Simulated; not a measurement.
# ZnAg: response properties, part 2 of 2

Aim: for ZnAg, relax the cell, relax to small forces and stress, compute the phonons at Γ and, if it has a gap, its response to an electric field and get the elastic tensor.

DFT LDA, scalar-relativistic, plane waves, PAW.

## (5) Phonons at the zone centre

Input file input.yaml:

```yaml
crystal:
  lattice:
    - [3.0770027247, 0.0, 0.0]
    - [0.0, 3.0770027247, 0.0]
    - [0.0, 0.0, 3.0770027247]
  atoms:
    - { symbol: Zn, position: [0.5, 0.5, 0.5] }
    - { symbol: Ag, position: [0.0, 0.0, 0.0] }
basis:
  ecutwfc: 420
kpoints:
  mp_grid: { grid: [14, 14, 14] }
hamiltonian:
  xc: lda
scf:
  occupations: { method: fermi_dirac, width: 0.15 }
output:
  eigenvalues: true
phonons:
  method: dfpt
  eigenvectors: true
```

The run is started by

```
$ dft run input.yaml --threads 1 --pin off --max-ram 2560MiB --backend cpu --events-out ev --progress --plain --runs-dir out
```

Output:

```text
Warning: RAYON_NUM_THREADS=1 ignored (pool sized by the plan → 1); use --threads N
Engine: dft, x86_64-unknown-linux-gnu
Pseudopotentials: kind: paw
Pseudopotential: Zn, paw, valence charge 12, recommended cutoff 420 eV (normal), Zn.paw
Pseudopotential: Ag, paw, valence charge 19, recommended cutoff 420 eV (normal), Ag.paw
Functional definition: SPW92
  exchange = slater_x
  correlation = pw_c
Crystal: 2 atoms, lattice volume = 29.133 Å³
Basis set: ecut = 420 eV, 587 PW (Γ), exchange–correlation on 48×48×48 points (8 copies of the dense FFT grid, shifted against one another)
Bands: 20, of which v1, the nominal top of the filled ones, is band 16 counted from 1 (15 counted from 0)
Symmetry: 48 space group operations
k-points: 288 of 2744 (irreducible under 8 space group operations, time reversal used)
Non-local potential: Zn, projectors of the file, l = 0: 2, l = 1: 2, l = 2: 3, l = 3: 1
Non-local potential: Ag, projectors of the file, l = 0: 3, l = 1: 2, l = 2: 2, l = 3: 1
PAW form: soft (Blöchl's): semilocal exchange-correlation on the pseudo side does not see the compensation charge
PAW frozen core: Zn, regenerated for the run's functional, and the local potential with it (the file was generated under x = pbe(κ = 0.804, μ = 0.2195149727645171), c = pbe(β = 0.06672455060314922))
PAW frozen core: Ag, regenerated for the run's functional, and the local potential with it (the file was generated under x = pbe(κ = 0.804, μ = 0.2195149727645171), c = pbe(β = 0.06672455060314922))
PAW one-centre angular grid: Zn, 590 points (default); XC on 64 Gauss nodes
PAW one-centre angular grid: Ag, 590 points (default); XC on 64 Gauss nodes
Initial density: superposition of atomic densities (neutral atoms: chi_scale 0, normalization atom), corrected by the library's trained network
Initial wavefunctions: pseudopotential atomic-orbital guess
Functional: x = slater, c = lda
SCF iter   1: F=—  HF=-10704.572968 eV  |F-HF|=—  |Δ(HF+E_count)|=         —  Δρ=1.13e-2  dr2=3.03e-2  ethr=1.77e-3  ⟨swp⟩=5.0  Hψ=23941  notcnv=0
preconditioner: auto → none  [metal: Δε(μ)=0.130 eV  Ē_g=13.297 eV  σ=0.150 eV  W_gap=0.21  n_scr=6 (ndim 8)  ℏωp=33.0 eV  f_vac=0.000  D(μ)=0.45/eV (n_scr^D=0)  sad-step TF]
SCF iter   2: F=—  HF=-10704.565634 eV  |F-HF|=—  |Δ(HF+E_count)|=   7.33e-3  Δρ=3.50e-3  dr2=2.25e-3  ethr=9.78e-5  ⟨swp⟩=2.7  Hψ=11740  notcnv=0
SCF iter   3: F=—  HF=-10704.565205 eV  |F-HF|=—  |Δ(HF+E_count)|=   4.29e-4  Δρ=2.34e-3  dr2=6.91e-4  ethr=7.27e-6  ⟨swp⟩=2.0  Hψ=8523  notcnv=0
SCF iter   4: F=—  HF=-10704.565096 eV  |F-HF|=—  |Δ(HF+E_count)|=   1.09e-4  Δρ=7.65e-4  dr2=1.23e-4  ethr=2.23e-6  ⟨swp⟩=2.0  Hψ=9044  notcnv=0
SCF iter   5: F=—  HF=-10704.565058 eV  |F-HF|=—  |Δ(HF+E_count)|=   3.86e-5  Δρ=2.97e-4  dr2=1.71e-5  ethr=3.96e-7  ⟨swp⟩=2.0  Hψ=7551  notcnv=0
SCF iter   6: F=—  HF=-10704.565046 eV  |F-HF|=—  |Δ(HF+E_count)|=   1.13e-5  Δρ=6.70e-5  dr2=8.08e-7  ethr=5.53e-8  ⟨swp⟩=2.0  Hψ=8530  notcnv=0
SCF iter   7: F=—  HF=-10704.565044 eV  |F-HF|=—  |Δ(HF+E_count)|=   2.89e-6  Δρ=7.57e-6  dr2=9.97e-9  ethr=2.61e-9  ⟨swp⟩=2.0  Hψ=8971  notcnv=0
SCF iter   8: F=—  HF=-10704.565044 eV  |F-HF|=—  |Δ(HF+E_count)|=   2.39e-9  Δρ=4.18e-7  dr2=3.67e-11  ethr=3.22e-11  ⟨swp⟩=2.0  Hψ=9099  notcnv=0
SCF iter   9: F=-10704.565044 eV  HF=-10704.565044 eV  |F-HF|=0.00e0  |Δ(HF+E_count)|=  7.28e-12  Δρ=2.33e-8  dr2=9.59e-14  ethr=1.00e-12  ⟨swp⟩=5.1  Hψ=24610  notcnv=0
SCF 1 converged in 9 iterations: F = -10704.565044 eV  dr2 = 9.59e-14
DFPT response loops at Γ: preconditioner auto → Kerker (q_TF=auto, 2.757 Å⁻¹) (partly filled bands, converged f_vac=0.000); β = 1.00, the filter's whole step (`scf.mixing.beta` (0.50) is not read by the response loops under this deck's `scf.mixing.preconditioner`; to damp them name `kerker` or `kerker_dos`, under which they read `scf.mixing.beta`, and type it under 1.00, their step now; both keys bind the ground state too); Broyden in place of MSR1
SCF converged after 9 iterations
Free energy (F): -10704.565044 eV
Harris-Foulkes:  -10704.565044 eV  (|F-HF|=0.00e0)
Internal energy: -10704.531455 eV  (E = F + TS)
E sigma→0 (E₀):  -10704.548249 eV
Entropy (-TS):   -0.033588 eV (-16.794 meV/atom)
Fermi energy:    16.227771 eV
--- Per-component energies (eV) ---
  E_band       = -162.780518
  E_kinetic    = 660.710337
  E_local      = -3602.170941  (includes V_loc(G=0)·N_el)
  E_nonlocal   = 699.787360
  E_hartree    = 1587.989510
  E_xc         = -321.212275
  E_vxc        = -290.716387  (∫ρ·V_xc dr)
  E_paw        = -5523.597606  (= ΣΔE_a)
  E_vpaw       = -806.369772  (= ΣTr[D̂ρ^β])
  E_aug_tail   = -0.000146  (compensation charges beyond the density's cutoff)
  E_ewald      = -4208.319642
  E_core_change = 2.281949  (= ΣΔE_core)
  E_smearing   = -0.033588  (= −TS)
  E_closure    = 0.000000  (closes the sum)
  Σ components = -10704.565044   (vs F -10704.565044, Δ=0.00e0)
--- Band table (eV; the first three rows and the last of 288) ---
  k-point 0: bands = ["-76.4828", "-40.0021", "-40.0021", "-40.0021", "6.0754", "7.9140", "7.9140", "8.6455", "8.6455", "8.6455", "10.5011", "10.5011", "11.7690", "11.7690", "11.7690", "21.6215", "21.6215", "21.6215", "27.3339", "27.8556"]
  k-point 1: bands = ["-76.4827", "-40.0042", "-40.0020", "-40.0020", "6.1650", "7.9340", "7.9415", "8.6442", "8.6442", "8.6538", "10.4853", "10.5217", "11.7152", "11.7152", "11.7606", "20.9223", "21.7781", "21.7781", "27.5134", "27.8373"]
  k-point 2: bands = ["-76.4824", "-40.0101", "-40.0015", "-40.0015", "6.4298", "7.9915", "8.0193", "8.6410", "8.6410", "8.6772", "10.4395", "10.5806", "11.5688", "11.5688", "11.7365", "19.4491", "22.2330", "22.2330", "27.5994", "27.7841"]
  k-point 287: bands = ["-76.4762", "-40.0364", "-40.0364", "-40.0364", "8.3409", "8.3409", "8.3409", "9.0226", "9.0226", "9.5621", "9.5621", "9.5621", "12.1996", "12.1996", "18.0067", "20.4222", "20.4222", "20.4222", "21.2417", "21.2417"]
--- Phonons (Γ-DFPT): 2 representative perturbations + reference, on 288 of 2744 k-points (Σ response iterations 7) ---
  k mesh reduced under 8 symmetry operations, with k and −k counted as one. Each operation leaves every solved perturbation unchanged. A smaller set is not used because it would not reduce the number of displacements times k-points to solve
  ASR residual: 1.293e-4 → 0.000e0 eV/Å²; symmetrization residual: 2.210e-6 eV/Å²
  ASR residual per site (eV/Å²): 1.60e-5 1.29e-4
  Γ frequencies (cm⁻¹): 0.00 0.00 0.00 168.57 168.57 168.57
  non-analytic LO–TO correction: not included (Born effective charges unavailable; polar crystals: no LO–TO splitting at Γ)
```

Run time: 51 s. Hardware: 1 thread of Intel Xeon Platinum 8259CL at 2.50GHz (Skylake/Cascade Lake), shared host; peak memory 0.83 GiB.

The optical modes at Γ, the three translations left out (i: imaginary):

```tsv
cm⁻¹	meV	modes
169	20.9	3
```

Displacements in the lowest optical mode (169 cm⁻¹), eigenvector over the root of the mass, scaled so that the longest move is 1. It is one member of a degenerate level, so its direction within the level is arbitrary.

```tsv
atom	x	y	z
Zn1	0.00	-0.81	0.59
Ag2	0.00	0.49	-0.36
```

## (6) Strained cells: the elastic tensor

Edit input.yaml of step 5 so:

```diff
@@ -17,5 +17,7 @@
 output:
+  forces: true
+  stress: true
   eigenvalues: true
-phonons:
-  method: dfpt
-  eigenvectors: true
+elastic:
+  mode: relaxed_ion
+  amplitude: 0.005
```

The run is started by

```
$ dft run input.yaml --threads 1 --pin off --max-ram 2560MiB --backend cpu --events-out ev --progress --plain --runs-dir out
```

Output:

```text
Warning: RAYON_NUM_THREADS=1 ignored (pool sized by the plan → 1); use --threads N
band count auto-derived: 21 (N_el = 31.0; filled up to band 16; 20 by the electrons, moments and atoms)
[... 7 set-up lines as earlier in the session ...]
Crystal: 2 atoms, lattice volume = 29.133 Å³
Basis set: ecut = 420 eV, 587 PW (Γ)
Bands: 21, of which v1, the nominal top of the filled ones, is band 16 counted from 1 (15 counted from 0)
[... 2 set-up lines as earlier in the session ...]
k-points: 120 of 2744
[... 10 set-up lines as earlier in the session ...]
SCF iter   1: F=—  HF=-10704.573000 eV  |F-HF|=—  |Δ(HF+E_count)|=         —  Δρ=1.13e-2  dr2=3.04e-2  ethr=1.77e-3  ⟨swp⟩=5.0  Hψ=10472  notcnv=0
preconditioner: auto → none  [metal: Δε(μ)=0.130 eV  Ē_g=14.379 eV  σ=0.150 eV  W_gap=0.21  n_scr=6 (ndim 8)  ℏωp=33.0 eV  f_vac=0.000  D(μ)=0.45/eV (n_scr^D=0)  sad-step TF]
SCF iter   2: F=—  HF=-10704.565634 eV  |F-HF|=—  |Δ(HF+E_count)|=   7.37e-3  Δρ=3.49e-3  dr2=2.24e-3  ethr=9.82e-5  ⟨swp⟩=2.7  Hψ=5023  notcnv=0
SCF iter   3: F=—  HF=-10704.565204 eV  |F-HF|=—  |Δ(HF+E_count)|=   4.30e-4  Δρ=2.33e-3  dr2=6.78e-4  ethr=7.22e-6  ⟨swp⟩=2.0  Hψ=3575  notcnv=0
SCF iter   4: F=—  HF=-10704.565101 eV  |F-HF|=—  |Δ(HF+E_count)|=   1.03e-4  Δρ=7.71e-4  dr2=1.26e-4  ethr=2.19e-6  ⟨swp⟩=2.0  Hψ=3833  notcnv=0
SCF iter   5: F=—  HF=-10704.565060 eV  |F-HF|=—  |Δ(HF+E_count)|=   4.14e-5  Δρ=2.81e-4  dr2=1.50e-5  ethr=4.06e-7  ⟨swp⟩=2.0  Hψ=3182  notcnv=0
SCF iter   6: F=—  HF=-10704.565046 eV  |F-HF|=—  |Δ(HF+E_count)|=   1.41e-5  Δρ=5.95e-5  dr2=6.18e-7  ethr=4.82e-8  ⟨swp⟩=2.0  Hψ=3540  notcnv=0
SCF iter   7: F=—  HF=-10704.565044 eV  |F-HF|=—  |Δ(HF+E_count)|=   1.84e-6  Δρ=6.32e-6  dr2=6.65e-9  ethr=1.99e-9  ⟨swp⟩=2.0  Hψ=3757  notcnv=0
SCF iter   8: F=—  HF=-10704.565044 eV  |F-HF|=—  |Δ(HF+E_count)|=   1.46e-9  Δρ=3.41e-7  dr2=2.44e-11  ethr=2.14e-11  ⟨swp⟩=2.0  Hψ=3841  notcnv=0
SCF iter   9: F=-10704.565044 eV  HF=-10704.565044 eV  |F-HF|=3.64e-12  |Δ(HF+E_count)|=    0.00e0  Δρ=1.81e-8  dr2=5.79e-14  ethr=1.00e-12  ⟨swp⟩=4.9  Hψ=11622  notcnv=0
SCF 1 converged in 9 iterations: F = -10704.565044 eV  dr2 = 5.79e-14
Crystal: 2 atoms, lattice volume = 28.842 Å³
Basis set: ecut = 420 eV, 579 PW (Γ)
Symmetry: 16 space group operations
k-points: 288 of 2744
[... 2 set-up lines as earlier in the session ...]
iter 1 solved again at ethr=2.45e-6 eV; its pass at ethr=3.10e-3 eV (dr2=7.60e-4 eV) is discarded
[... 1 line left out ...]
preconditioner: auto → none  [metal: Δε(μ)=0.042 eV  Ē_g=14.518 eV  σ=0.150 eV  W_gap=0.07  n_scr=6 (ndim 8)  ℏωp=33.2 eV  f_vac=0.000  D(μ)=0.44/eV (n_scr^D=0)]
[... 8 lines left out ...]
SCF 2 converged in 9 iterations: F = -10704.563727 eV  dr2 = 1.83e-15
Crystal: 2 atoms, lattice volume = 29.424 Å³
[... 2 lines left out ...]
preconditioner: auto → none  [metal: Δε(μ)=0.066 eV  Ē_g=14.349 eV  σ=0.150 eV  W_gap=0.11  n_scr=6 (ndim 8)  ℏωp=32.8 eV  f_vac=0.000  D(μ)=0.45/eV (n_scr^D=0)]
[... 7 lines left out ...]
SCF 3 converged in 8 iterations: F = -10704.563817 eV  dr2 = 2.34e-15
Crystal: 2 atoms, lattice volume = 29.279 Å³
[... 1 line left out ...]
preconditioner: auto → none  [metal: Δε(μ)=0.052 eV  Ē_g=14.393 eV  σ=0.150 eV  W_gap=0.09  n_scr=6 (ndim 8)  ℏωp=32.9 eV  f_vac=0.000  D(μ)=0.45/eV (n_scr^D=0)]
[... 4 lines left out ...]
SCF 4 converged in 5 iterations: F = -10704.564734 eV  dr2 = 6.97e-15
Crystal: 2 atoms, lattice volume = 28.987 Å³
[... 1 line left out ...]
preconditioner: auto → none  [metal: Δε(μ)=0.089 eV  Ē_g=14.481 eV  σ=0.150 eV  W_gap=0.15  n_scr=6 (ndim 8)  ℏωp=33.1 eV  f_vac=0.000  D(μ)=0.44/eV (n_scr^D=0)]
[... 5 lines left out ...]
SCF 5 converged in 6 iterations: F = -10704.564725 eV  dr2 = 5.15e-15
Crystal: 2 atoms, lattice volume = 29.132 Å³
Symmetry: 8 space group operations
k-points: 456 of 2744
[... 2 lines left out ...]
preconditioner: auto → none  [metal: Δε(μ)=0.014 eV  Ē_g=14.439 eV  σ=0.150 eV  W_gap=0.02  n_scr=6 (ndim 8)  ℏωp=33.0 eV  f_vac=0.000  D(μ)=0.45/eV (n_scr^D=0)]
[... 7 lines left out ...]
SCF 6 converged in 8 iterations: F = -10704.564372 eV  dr2 = 1.34e-14
[... 9 lines left out ...]
SCF 7 converged in 8 iterations: F = -10704.564372 eV  dr2 = 3.86e-15
SCF iter   1: F=—  HF=-10704.564877 eV  |F-HF|=—  |Δ(HF+E_count)|=         —  Δρ=9.01e-5  dr2=4.86e-8  ethr=1.00e-12  ⟨swp⟩=8.1  Hψ=60410  notcnv=0  defer=7
preconditioner: auto → none  [metal: Δε(μ)=0.074 eV  Ē_g=14.437 eV  σ=0.150 eV  W_gap=0.12  n_scr=6 (ndim 8)  ℏωp=33.0 eV  f_vac=0.000  D(μ)=0.44/eV (n_scr^D=0)]
SCF iter   2: F=—  HF=-10704.564878 eV  |F-HF|=—  |Δ(HF+E_count)|=   8.58e-7  Δρ=4.51e-5  dr2=1.22e-8  ethr=1.00e-12  ⟨swp⟩=1.0  Hψ=13224  notcnv=0  defer=6
SCF iter   3: F=—  HF=-10704.564878 eV  |F-HF|=—  |Δ(HF+E_count)|=   2.86e-7  Δρ=1.59e-7  dr2=6.95e-12  ethr=1.00e-12  ⟨swp⟩=1.0  Hψ=9366  notcnv=0  defer=6
SCF iter   4: F=—  HF=-10704.564878 eV  |F-HF|=—  |Δ(HF+E_count)|=  3.64e-12  Δρ=1.10e-7  dr2=3.43e-12  ethr=1.00e-12  ⟨swp⟩=5.0  Hψ=36459  notcnv=0
SCF iter   5: F=-10704.564878 eV  HF=-10704.564878 eV  |F-HF|=0.00e0  |Δ(HF+E_count)|=    0.00e0  Δρ=5.70e-9  dr2=6.40e-15  ethr=1.00e-12  ⟨swp⟩=3.0  Hψ=37078  notcnv=0
SCF 8 converged in 5 iterations: F = -10704.564878 eV  dr2 = 6.40e-15
SCF iter   1: F=—  HF=-10704.564877 eV  |F-HF|=—  |Δ(HF+E_count)|=         —  Δρ=9.01e-5  dr2=4.86e-8  ethr=1.00e-12  ⟨swp⟩=8.5  Hψ=63914  notcnv=0  defer=6
SCF iter   2: F=—  HF=-10704.564878 eV  |F-HF|=—  |Δ(HF+E_count)|=   8.58e-7  Δρ=4.51e-5  dr2=1.22e-8  ethr=1.00e-12  ⟨swp⟩=1.0  Hψ=13224  notcnv=0  defer=5
SCF iter   3: F=—  HF=-10704.564878 eV  |F-HF|=—  |Δ(HF+E_count)|=   2.86e-7  Δρ=1.57e-7  dr2=6.65e-12  ethr=1.00e-12  ⟨swp⟩=1.0  Hψ=9366  notcnv=0  defer=5
SCF iter   4: F=—  HF=-10704.564878 eV  |F-HF|=—  |Δ(HF+E_count)|=  3.64e-12  Δρ=1.06e-7  dr2=3.18e-12  ethr=1.00e-12  ⟨swp⟩=5.0  Hψ=36703  notcnv=0
SCF iter   5: F=-10704.564878 eV  HF=-10704.564878 eV  |F-HF|=3.64e-12  |Δ(HF+E_count)|=  3.64e-12  Δρ=5.63e-9  dr2=6.57e-15  ethr=1.00e-12  ⟨swp⟩=3.0  Hψ=37094  notcnv=0
SCF 9 converged in 5 iterations: F = -10704.564878 eV  dr2 = 6.57e-15
SCF converged after 9 iterations
Free energy (F): -10704.565044 eV
Harris-Foulkes:  -10704.565044 eV  (|F-HF|=3.64e-12)
Internal energy: -10704.531456 eV  (E = F + TS)
E sigma→0 (E₀):  -10704.548250 eV
Entropy (-TS):   -0.033588 eV (-16.794 meV/atom)
Fermi energy:    16.227771 eV
--- Per-component energies (eV) ---
  E_band       = -162.780516
  E_kinetic    = 660.710337
  E_local      = -3602.170943  (includes V_loc(G=0)·N_el)
  E_nonlocal   = 699.787360
  E_hartree    = 1587.989512
  E_xc         = -321.212275
  E_vxc        = -290.716386  (∫ρ·V_xc dr)
  E_paw        = -5523.597606  (= ΣΔE_a)
  E_vpaw       = -806.369771  (= ΣTr[D̂ρ^β])
  E_aug_tail   = -0.000146  (compensation charges beyond the density's cutoff)
  E_ewald      = -4208.319642
  E_core_change = 2.281949  (= ΣΔE_core)
  E_smearing   = -0.033588  (= −TS)
  E_closure    = 0.000000  (closes the sum)
  Σ components = -10704.565044   (vs F -10704.565044, Δ=0.00e0)
--- Forces (eV/Å), atoms counted from 1 ---
  atom   1  Zn     0.00000000    -0.00000000     0.00000000
  atom   2  Ag    -0.00000000     0.00000000     0.00000000
  max |Σ_I F_I| component: 2.85e-29 eV/Å
--- Stress (GPa, compression-positive) ---
       -0.000073       0.000000       0.000000
        0.000000      -0.000073       0.000000
        0.000000       0.000000      -0.000073
  P = ⅓ Tr σ = -0.0001 GPa (-0.001 kbar)
--- Band table (eV; the first three rows and the last of 120) ---
  k-point 0: bands = ["-76.4828", "-40.0021", "-40.0021", "-40.0021", "6.0754", "7.9140", "7.9140", "8.6455", "8.6455", "8.6455", "10.5011", "10.5011", "11.7690", "11.7690", "11.7690", "21.6215", "21.6215", "21.6215", "27.3339", "27.8556", "27.8556"]
  k-point 1: bands = ["-76.4827", "-40.0042", "-40.0020", "-40.0020", "6.1650", "7.9340", "7.9415", "8.6442", "8.6442", "8.6538", "10.4853", "10.5217", "11.7152", "11.7152", "11.7606", "20.9223", "21.7781", "21.7781", "27.5134", "27.8373", "28.5246"]
  k-point 2: bands = ["-76.4824", "-40.0101", "-40.0015", "-40.0015", "6.4298", "7.9915", "8.0194", "8.6410", "8.6410", "8.6772", "10.4395", "10.5806", "11.5688", "11.5688", "11.7365", "19.4491", "22.2330", "22.2330", "27.5994", "27.7841", "30.3636"]
  k-point 119: bands = ["-76.4762", "-40.0364", "-40.0364", "-40.0364", "8.3409", "8.3409", "8.3409", "9.0226", "9.0226", "9.5621", "9.5621", "9.5621", "12.1996", "12.1996", "18.0067", "20.4222", "20.4222", "20.4222", "21.2417", "21.2417", "21.2417"]
--- Elastic constants: 2 strain directions × 4 members + reference (group order 48) ---
  dense FFT box of the reference and of every strained cell: 24×24×24
  strains applied: 11, 23; error gains: componentwise 1.00 (the most a stress slope's error grows in a printed constant), spectral 1.73 (1 for all six strains in a standard setting)
  C = ∂σ_k/∂η_j (tension-positive GPa; Voigt order 11 22 33 23 13 12):
       140.399    127.143    127.143     -0.000     -0.000     -0.000
       127.143    140.399    127.143     -0.000     -0.000     -0.000
       127.143    127.143    140.399     -0.000     -0.000     -0.000
         0.000      0.000     -0.000     74.158      0.000     -0.000
         0.000      0.000     -0.000      0.000     74.158      0.000
        -0.000      0.000     -0.000      0.000      0.000     74.158
  reference stress σ⁰ (GPa):      0.000      0.000      0.000     -0.000     -0.000     -0.000
  C* (energy form; C + prestress term) asymmetry max|C*_kj − C*_jk| = 2.842e-14 GPa — a small one proves nothing (zero by symmetry where the batch's group is 432, −43m or m−3m); a large one is finite-difference/SCF noise where every solve meets its electron count
  moduli (Voigt/Reuss/Hill, GPa): K = 131.56/131.56/131.56   G = 47.15/14.61/30.88   E = 85.91   ν = 0.391
  mechanically stable: yes (min eigenvalue of sym C = 13.26 GPa)
  strain η (Voigt 11):  stress-route row diagonal C_11 = 140.40 GPa, energy-path curvature d²(F+E_count+ΔE)/dδ²/Ω₀ = 140.49 GPa
    cells at ±δ against ±2δ: C11 140.45 and 140.59 GPa, apart by 0.10 % of the column's largest entry
         δ    σ_11 (GPa)             F (eV)   n_scf  n_hpsi   n_pw
    -1.000e-2      -1.4805      -10704.5637273       9  121150    586   relax 0 steps, max|allowed force component| 1.18e-29 eV/Å
    -5.000e-3      -0.7209      -10704.5647247       6  107274    587   relax 0 steps, max|allowed force component| 6.31e-30 eV/Å
     5.000e-3       0.6836      -10704.5647342       5   87406    587   relax 0 steps, max|allowed force component| 2.37e-30 eV/Å
     1.000e-2       1.3312      -10704.5638169       8  105895    595   relax 0 steps, max|allowed force component| 3.39e-29 eV/Å
  strain η (Voigt 23):  stress-route row diagonal C_44 = 74.16 GPa, energy-path curvature d²(F+E_count+ΔE)/dδ²/Ω₀ = 74.28 GPa
    cells at ±δ against ±2δ: C44 74.15 and 74.12 GPa, apart by 0.04 % of the column's largest entry
         δ    σ_23 (GPa)             F (eV)   n_scf  n_hpsi   n_pw
    -1.000e-2      -0.7412      -10704.5643724       8  182234    587   relax 0 steps, max|allowed force component| 8.87e-29 eV/Å
    -5.000e-3      -0.3707      -10704.5648784       5  167623    587   relax 0 steps, max|allowed force component| 6.31e-30 eV/Å
     5.000e-3       0.3707      -10704.5648784       5  163851    587   relax 0 steps, max|allowed force component| 3.55e-30 eV/Å
     1.000e-2       0.7412      -10704.5643724       8  163588    587   relax 0 steps, max|allowed force component| 1.04e-28 eV/Å
```

Wall time 2.2 min (1 thread of Intel Xeon Platinum 8259CL at 2.50GHz (Skylake/Cascade Lake), shared host); peak memory 0.59 GiB.

What follows for a polycrystal (Hill averages; density 9.875 g/cm³):

| quantity | value |
| --- | --- |
| bulk modulus B | 131.6 GPa |
| shear modulus G | 30.9 GPa |
| B/G | 4.26 |
| universal anisotropy index | 11.13 |
| sound speeds v_l, v_t | 4182, 1768 m/s |
| Debye temperature Θ | 244 K |

Young's modulus by Cartesian direction:

```tsv
direction	E (GPa)
(1, 0, 0)	20
(0, 1, 0)	20
(0, 0, 1)	20
(1, 1, 0)	60
(1, 0, 1)	60
(0, 1, 1)	60
(1, 1, 1)	187
```

## (7) What came out

What follows sums up all 2 parts. Changes of volume or cell count from the first structure of part 1.

```
                                                               quantity                                                                      value
                                                           relaxed cell  a = 3.077 Å, b = 3.077 Å, c = 3.077 Å, α = 90.00°, β = 90.00°, γ = 90.00°
                                                   space group (0.01 Å)                                                            Pm-3m (No. 221)
                                                                 volume                                                              14.57 Å³/atom
formation energy (elements from runs with the same settings, not shown)                                                              -0.07 eV/atom
                                                     optical modes at Γ                                                                   169 cm⁻¹
                                            C11, C12, C44 (relaxed-ion)                                                           140, 127, 74 GPa
                                           B, G, E (Hill) (relaxed-ion)                                                            132, 31, 86 GPa
                                            Poisson ratio (relaxed-ion)                                                                       0.39
                                                      Debye temperature                                                                      244 K
```

Relaxation lowered the volume by 7.3 %. LDA usually gives cells that are too small. No zone-centre mode is imaginary. That tests stability at Γ alone. It is stable against strain: the least eigenvalue of C is 13 GPa. B/G = 4.26 lies over 1.75, which by Pugh's rule of thumb suggests ductile behaviour; Young's modulus ranges from about 20 to 187 GPa with direction. In a metal such response values depend on mesh and smearing, which were not converged here.
